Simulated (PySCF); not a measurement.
# A workflow on InSiH5 (SMILES [SiH3][InH2]), part 2 of 2

PySCF 2.14.0. Earlier steps stand in the parts before.

## Step 3: The harmonic vibrations at HF/ma-def2-SVP (density fitting, core potential) (run 2)

File calc.py:

```python
from pyscf import gto, scf, symm
from pyscf import df
from pyscf.hessian import thermo

mol = gto.Mole()
mol.atom = [
    ('Si', (-1.216300, -1.188348, -1.197146)),
    ('In', (0.322465, 0.315701, 0.318110)),
    ('H', (-2.664930, -0.930204, -0.971821)),
    ('H', (-0.967391, -2.633797, -0.933756)),
    ('H', (-0.932240, -0.941586, -2.639441)),
    ('H', (-0.341763, 1.549701, 1.372759)),
    ('H', (2.064424, 0.105773, 0.292875)),
]
mol.max_memory = 1860
mol.verbose = 3
mol.basis = 'ma-def2-svp'
mol.ecp = {'In': 'def2-svp'}
mol.build()

myscf = scf.RHF(mol)
myscf = myscf.density_fit(auxbasis=df.aug_etb(mol, beta=2.0))
myscf.kernel()

e_final = myscf.e_tot
print(f'total energy: {e_final:.8f} hartree')
hess = myscf.Hessian().kernel()
modes = thermo.harmonic_analysis(mol, hess)
thermo.dump_normal_mode(mol, modes)
symm.geom.TOLERANCE = 1e-3  # for the symmetry number
th = thermo.thermo(myscf, modes['freq_au'], 350, 101325)
thermo.dump_thermo(mol, th)
```

Run with:

```bash
OMP_NUM_THREADS=1 python calc.py
```

The log of the run:

```text
converged SCF energy = -480.914169557272
total energy: -480.91416956 hartree
Mode                                 0                   1                   2
Irrep
Freq [cm^-1]                       12.6133            291.6012            307.2145
Reduced mass [au]                   1.0082              5.3603              1.1102
Force const [Dyne/A]                0.0001              0.2685              0.0617
Char temp [K]                      18.1477            419.5492            442.0132
Normal mode                   x     y     z       x     y     z       x     y     z
       0  Si                 0.00 -0.00  0.00    0.09  0.09  0.09    0.02  0.03  0.03
       1  In                 0.00 -0.00  0.00   -0.03 -0.02 -0.02    0.00 -0.01 -0.01
       2   H                -0.00 -0.25  0.26    0.07  0.01  0.02    0.10  0.26  0.23
       3   H                 0.25 -0.01 -0.30    0.16  0.10  0.10   -0.18 -0.01 -0.02
       4   H                -0.25  0.30  0.00    0.16  0.10  0.10   -0.14  0.01 -0.01
       5   H                 0.03  0.36 -0.40    0.18  0.03  0.04   -0.55 -0.15 -0.18
       6   H                -0.04 -0.34  0.38   -0.03 -0.13 -0.13    0.05  0.45  0.40
Mode                                 3                   4                   5
Irrep
Freq [cm^-1]                      405.5377            542.7807            556.3826
Reduced mass [au]                   1.0398              1.1335              1.1003
Force const [Dyne/A]                0.1008              0.1968              0.2007
Char temp [K]                     583.4784            780.9406            800.5107
Normal mode                   x     y     z       x     y     z       x     y     z
       0  Si                -0.00 -0.02  0.02    0.05 -0.03 -0.02   -0.00 -0.03  0.03
       1  In                -0.00 -0.00  0.00   -0.01  0.00  0.00    0.00  0.01 -0.01
       2   H                -0.01  0.15 -0.21    0.19  0.45  0.42   -0.01  0.11 -0.15
       3   H                -0.25 -0.13 -0.40   -0.38 -0.11 -0.10   -0.18 -0.11 -0.31
       4   H                 0.30  0.40  0.15   -0.34 -0.04 -0.09    0.22  0.31  0.13
       5   H                 0.03  0.27 -0.30    0.28  0.06  0.09   -0.04 -0.37  0.40
       6   H                 0.03  0.31 -0.34   -0.02 -0.20 -0.19   -0.04 -0.36  0.39
Mode                                 6                   7                   8
Irrep
Freq [cm^-1]                      672.9918            962.0371           1021.4261
Reduced mass [au]                   1.0226              1.0971              1.0339
Force const [Dyne/A]                0.2729              0.5983              0.6355
Char temp [K]                     968.2853           1384.1571           1469.6047
Normal mode                   x     y     z       x     y     z       x     y     z
       0  Si                -0.01 -0.01 -0.01   -0.03 -0.03 -0.03   -0.03  0.01  0.01
       1  In                -0.00 -0.00 -0.00    0.00  0.00  0.00   -0.00  0.00  0.00
       2   H                 0.01  0.03  0.03    0.12  0.37  0.37    0.06  0.20  0.26
       3   H                 0.05  0.02  0.04    0.36  0.13  0.39    0.33 -0.03 -0.54
       4   H                 0.05  0.04  0.02    0.37  0.38  0.14    0.37 -0.56 -0.02
       5   H                 0.63  0.18  0.22   -0.09 -0.01 -0.02    0.01  0.00  0.00
       6   H                 0.09  0.51  0.47    0.01 -0.06 -0.06   -0.00 -0.01 -0.01
Mode                                 9                  10                  11
Irrep
Freq [cm^-1]                     1026.3711           1828.6394           1844.8001
Reduced mass [au]                   1.0341              1.0196              1.0121
Force const [Dyne/A]                0.6419              2.0088              2.0294
Char temp [K]                    1476.7195           2631.0050           2654.2567
Normal mode                   x     y     z       x     y     z       x     y     z
       0  Si                -0.00 -0.02  0.02   -0.00  0.00  0.00   -0.00 -0.00 -0.00
       1  In                -0.00 -0.00  0.00   -0.01  0.00  0.00    0.00  0.00  0.00
       2   H                 0.02  0.53 -0.51   -0.01 -0.01 -0.01   -0.01  0.01  0.01
       3   H                 0.48  0.05 -0.09    0.01  0.01 -0.00    0.01 -0.01  0.01
       4   H                -0.43  0.03 -0.07    0.00 -0.00  0.00    0.01  0.01 -0.01
       5   H                 0.00  0.01 -0.01    0.23 -0.46 -0.40    0.31 -0.52 -0.44
       6   H                 0.00  0.01 -0.01    0.74 -0.07  0.00   -0.65  0.10  0.03
Mode                                12                  13                  14
Irrep
Freq [cm^-1]                     2325.1150           2327.7619           2337.3877
Reduced mass [au]                   1.0456              1.0363              1.0379
Force const [Dyne/A]                3.3305              3.3083              3.3410
Char temp [K]                    3345.3228           3349.1312           3362.9804
Normal mode                   x     y     z       x     y     z       x     y     z
       0  Si                 0.01  0.01 -0.03   -0.01  0.03  0.00    0.03 -0.00 -0.00
       1  In                 0.00  0.00 -0.00   -0.00  0.00 -0.00    0.00 -0.00 -0.00
       2   H                -0.03  0.01 -0.01    0.06  0.01 -0.00   -0.95  0.18  0.15
       3   H                 0.05 -0.25  0.03    0.16 -0.91  0.17    0.03 -0.05  0.01
       4   H                -0.18 -0.15  0.91    0.05  0.06 -0.25    0.03  0.01 -0.05
       5   H                -0.00 -0.00 -0.00    0.00  0.01  0.01   -0.00  0.01  0.01
       6   H                -0.01 -0.00 -0.00    0.01  0.00  0.00    0.00  0.00  0.00
temperature 350.0000 [K]
pressure 101325.00 [Pa]
Rotational constants [GHz] 48.67622 2.74052 2.67435
Symmetry number 1
Zero-point energy (ZPE) 0.03750 [Eh]   98468.574 [J/mol]
                           tot       elec      trans        rot        vib
Entropy [J/mol/K]       340.708      0.000    174.397    103.730     62.581
Cv [J/mol/K]             77.931      0.000     12.472     12.472     52.988
Cp [J/mol/K]             86.246      0.000     20.786     12.472     52.988
Internal energy [J/mol]                      4365.091   4365.091 108085.640
Internal energy [Eh]   -480.86968  -480.91417
Enthalpy [J/mol]                             7275.152   4365.091 108085.640
Enthalpy [Eh]          -480.86857
Gibbs free energy [J/mol]                  -53763.964 -31940.277  86182.234
Gibbs free energy [Eh] -480.91399
```

It took 23 s on 1 thread of Intel Xeon at 2.50GHz (Skylake/Cascade Lake), shared host; peak memory 0.42 GiB.

## Step 4: The energy at B3PW91-D3(BJ)/STO-3G (run 3)

File mol.xyz:

```xyz
7
H5InSi
Si    -0.731193    -0.657519    -0.669568
In     0.807572     0.846530     0.845688
H     -2.179823    -0.399375    -0.444243
H     -0.482284    -2.102968    -0.406178
H     -0.447133    -0.410757    -2.111863
H      0.143344     2.080530     1.900337
H      2.549531     0.636602     0.820453
```

File run.py:

```python
from pyscf import gto, dft

molecule = gto.M(
    atom='mol.xyz',
    verbose=4,
    max_memory=1860,
    basis='sto-3g',
    cart=True,
)

myscf = dft.RKS(molecule)
myscf.xc = 'b3pw91'
myscf.disp = 'd3bj'
myscf.kernel()

e_final = myscf.e_tot
print('Final energy', e_final)
```

Run with:

```bash
OMP_NUM_THREADS=1 python run.py
```

The log of the run:

```text
PySCF version 2.14.0

[INPUT] num. atoms = 7
[INPUT] num. electrons = 68
[INPUT] charge = 0
[INPUT] spin (= nelec alpha-beta = 2S) = 0
[INPUT] symmetry False subgroup None
[INPUT] Mole.unit = angstrom
[INPUT] Cartesian GTO integrals (6d 10f)
[INPUT] Symbol           X                Y                Z      unit          X                Y                Z       unit  Magmom
[INPUT]  1 Si    -0.731193000000  -0.657519000000  -0.669568000000 AA   -1.381754514199  -1.242530831698  -1.265300141773 Bohr   0.0
[INPUT]  2 In     0.807572000000   0.846530000000   0.845688000000 AA    1.526089905867   1.599709856228   1.598118706831 Bohr   0.0
[INPUT]  3 H     -2.179823000000  -0.399375000000  -0.444243000000 AA   -4.119268470028  -0.754709370998  -0.839497602755 Bohr   0.0
[INPUT]  4 H     -0.482284000000  -2.102968000000  -0.406178000000 AA   -0.911384674260  -3.974033568724  -0.767565177824 Bohr   0.0
[INPUT]  5 H     -0.447133000000  -0.410757000000  -2.111863000000 AA   -0.844958911255  -0.776218233748  -3.990842682602 Bohr   0.0
[INPUT]  6 H      0.143344000000   2.080530000000   1.900337000000 AA    0.270880901600   3.931631893941   3.591116474378 Bohr   0.0
[INPUT]  7 H      2.549531000000   0.636602000000   0.820453000000 AA    4.817915336088   1.203003430350   1.550431468078 Bohr   0.0

nuclear repulsion = 210.276643504688
number of shells = 21
number of NR pGTOs = 129
number of NR cGTOs = 43
basis = sto-3g
ecp = {}

******** <class 'pyscf.dft.rks.RKS'> ********
method = RKS
initial guess = minao
damping factor = 0
level_shift factor = 0
DIIS = <class 'pyscf.scf.diis.CDIIS'>
diis_start_cycle = 1
diis_space = 8
diis_damp = 0
SCF conv_tol = 1e-09
SCF conv_tol_grad = None
SCF max_cycles = 50
direct_scf = True
direct_scf_tol = 1e-13
XC library pyscf.dft.libxc version 7.0.0
    S. Lehtola, C. Steigemann, M. J.T. Oliveira, and M. A.L. Marques.,  SoftwareX 7, 1–5 (2018)
XC functionals = b3pw91
radial grids:
    Treutler-Ahlrichs [JCP 102, 346 (1995); DOI:10.1063/1.469408] (M4) radial grids

becke partition: Becke, JCP 88, 2547 (1988); DOI:10.1063/1.454033
pruning grids: <function nwchem_prune>
grids dens level: 3
symmetrized grids: False
atomic radii adjust function: <function treutler_atomic_radii_adjust>
small_rho_cutoff = 0
Set gradient conv threshold to 3.16228e-05
Initial guess from minao.
tot grids = 90096
Calc dispersion correction with DFTD3.
Parameters: xc=b3pw91, version=d3bj, atm=False
init E= -5959.63357206541
  HOMO = -0.518683625305838  LUMO = -0.377329227569562  gap/eV = 3.84645
cycle= 1 E= -5977.03799280659  delta_E= -17.4  |g|= 0.404  |ddm|= 22.5
  HOMO = -0.0402281925081127  LUMO = 0.113314652995944  gap/eV = 4.17811
cycle= 2 E= -5977.10246789776  delta_E= -0.0645  |g|= 0.21  |ddm|= 1.66
  HOMO = -0.159439075643465  LUMO = 0.0502896337789156  gap/eV = 5.70701
cycle= 3 E= -5977.12533200475  delta_E= -0.0229  |g|= 0.027  |ddm|= 0.593
  HOMO = -0.162051114935097  LUMO = 0.0497208071413816  gap/eV = 5.76261
cycle= 4 E= -5977.12563788284  delta_E= -0.000306  |g|= 0.00634  |ddm|= 0.0607
  HOMO = -0.160543140998976  LUMO = 0.0509046263029428  gap/eV = 5.75379
cycle= 5 E= -5977.12565444345  delta_E= -1.66e-05  |g|= 0.00128  |ddm|= 0.0134
  HOMO = -0.160644950379208  LUMO = 0.0509902136568697  gap/eV = 5.75889
cycle= 6 E= -5977.12565535021  delta_E= -9.07e-07  |g|= 9.39e-05  |ddm|= 0.00334
  HOMO = -0.160638397012183  LUMO = 0.0509993605172763  gap/eV = 5.75896
cycle= 7 E= -5977.12565535716  delta_E= -6.95e-09  |g|= 1.13e-05  |ddm|= 0.000322
  HOMO = -0.160639878872196  LUMO = 0.0509963748983119  gap/eV = 5.75892
cycle= 8 E= -5977.12565535729  delta_E= -1.33e-10  |g|= 2.17e-06  |ddm|= 5.19e-05
  HOMO = -0.160639626489236  LUMO = 0.0509967084631501  gap/eV = 5.75892
Extra cycle  E= -5977.12565535732  delta_E= -2.82e-11  |g|= 8.21e-07  |ddm|= 9.76e-06
converged SCF energy = -5977.12565535732
Final energy -5977.125655357321
```

Wall time 7.2 s (1 thread of Intel Xeon at 2.50GHz (Skylake/Cascade Lake), shared host); peak memory 0.26 GiB.

## Step 5: The excited states at TD-TPSS0/3-21G (sfX2C, spin of roots singlet) (run 4)

File input.py:

```python
from pyscf import gto, dft, tdscf

mol = gto.M(
    atom=[
    ('Si', (-0.731193, -0.657519, -0.669568)),
    ('In', (0.807572, 0.846530, 0.845688)),
    ('H', (-2.179823, -0.399375, -0.444243)),
    ('H', (-0.482284, -2.102968, -0.406178)),
    ('H', (-0.447133, -0.410757, -2.111863)),
    ('H', (0.143344, 2.080530, 1.900337)),
    ('H', (2.549531, 0.636602, 0.820453)),
],
    max_memory=1860,
    verbose=3,
    spin=0,
    basis='3-21g',
)

ks = dft.RKS(mol, xc='tpss0')
ks = ks.x2c()
ks.kernel()

etot = ks.e_tot
print(f'total energy: {etot:.8f} hartree')

td = ks.TDDFT()
td.nstates = 8
td.kernel()
td.analyze()
roots = td.e * 27.211386
osc = td.oscillator_strength()
print('state   eV      nm      f')
for i, (w, f) in enumerate(zip(roots, osc), 1):
    print('%3d %9.4f %8.1f %9.5f' % (i, w, 1239.842 / w, f))
```

Run with:

```bash
OMP_NUM_THREADS=1 python input.py
```

The log of the run:

```text
converged SCF energy = -6102.60553198517
total energy: -6102.60553199 hartree
Excitation energies (eV)
[4.2589346  4.93186158 7.02046137 7.04672709 7.39514495 7.631002
 7.6666749  8.47835159]

** Singlet excitation energies and oscillator strengths **
state   eV      nm      f
  1    4.2589    291.1   0.00330
  2    4.9319    251.4   0.00007
  3    7.0205    176.6   0.15324
  4    7.0467    175.9   0.00421
  5    7.3951    167.7   0.62958
  6    7.6310    162.5   0.12550
  7    7.6667    161.7   0.00790
  8    8.4784    146.2   0.08791
```

Wall time 3.6 min (1 thread of Intel Xeon at 2.50GHz (Skylake/Cascade Lake), shared host); peak memory 0.51 GiB.

The roots found:

```csv
excited state,energy (eV),strength
1,4.259,0.0033
2,4.932,0.0001
3,7.020,0.1532
4,7.047,0.0042
5,7.395,0.6296
6,7.631,0.1255
7,7.667,0.0079
8,8.478,0.0879
```

## Step 6: Outcome

The summary covers parts 1 to 2.

```
                                                                     quantity             value
                               run 1, HF/ma-def2-SVP: total energy at the end     -480.91417 Eh
                                         run 1, HF/ma-def2-SVP: dipole moment            0.13 D
                                           run 1, HF/ma-def2-SVP: HOMO energy          -9.67 eV
                                           run 1, HF/ma-def2-SVP: LUMO energy           0.21 eV
                                         run 1, HF/ma-def2-SVP: HOMO–LUMO gap           9.88 eV
                            run 2, HF/ma-def2-SVP: lowest harmonic wavenumber           13 cm⁻¹
                           run 2, HF/ma-def2-SVP: highest harmonic wavenumber         2337 cm⁻¹
                                     run 2, HF/ma-def2-SVP: zero-point energy       98.5 kJ/mol
run 2, HF/ma-def2-SVP: ideal-gas entropy at 350 K (symmetry number 1 as used)  81.4 cal/(mol K)
                                    run 3, B3PW91-D3(BJ)/STO-3G: total energy    -5977.12566 Eh
                                   run 3, B3PW91-D3(BJ)/STO-3G: dipole moment            0.33 D
                                     run 3, B3PW91-D3(BJ)/STO-3G: HOMO energy          -4.37 eV
                                     run 3, B3PW91-D3(BJ)/STO-3G: LUMO energy           1.39 eV
                                   run 3, B3PW91-D3(BJ)/STO-3G: HOMO–LUMO gap           5.76 eV
                               run 3, B3PW91-D3(BJ)/STO-3G: dispersion energy     -20.16 kJ/mol
                     run 4, TD-TPSS0/3-21G: ground-state or mean-field energy    -6102.60553 Eh
               run 4, TD-TPSS0/3-21G: dipole moment (TPSS0 Kohn–Sham density)            0.43 D
                run 4, TD-TPSS0/3-21G: HOMO energy (TPSS0 Kohn–Sham orbitals)          -7.48 eV
                run 4, TD-TPSS0/3-21G: LUMO energy (TPSS0 Kohn–Sham orbitals)          -1.91 eV
              run 4, TD-TPSS0/3-21G: HOMO–LUMO gap (TPSS0 Kohn–Sham orbitals)           5.57 eV
                      run 4, TD-TPSS0/3-21G: lowest singlet excitation energy           4.26 eV
```

The optimisation (run 1, HF/ma-def2-SVP) took 7 steps and changed the energy by -0.743 eV. All 15 modes (run 2, HF/ma-def2-SVP) are real, though the softest (13 cm⁻¹) is within numerical noise. Mulliken charges (run 2, HF/ma-def2-SVP) run from -0.13 on H7 to +0.26 on In2. Mulliken charges (run 3, B3PW91-D3(BJ)/STO-3G) run from -0.15 on H7 to +0.36 on In2. Relativity is left out (run 3, B3PW91-D3(BJ)/STO-3G) although the molecule holds a heavy atom. The brightest of the 8 transitions from the ground state lies at 7.40 eV (168 nm, f = 0.630); the lowest, at 4.26 eV, has f = 0.003.
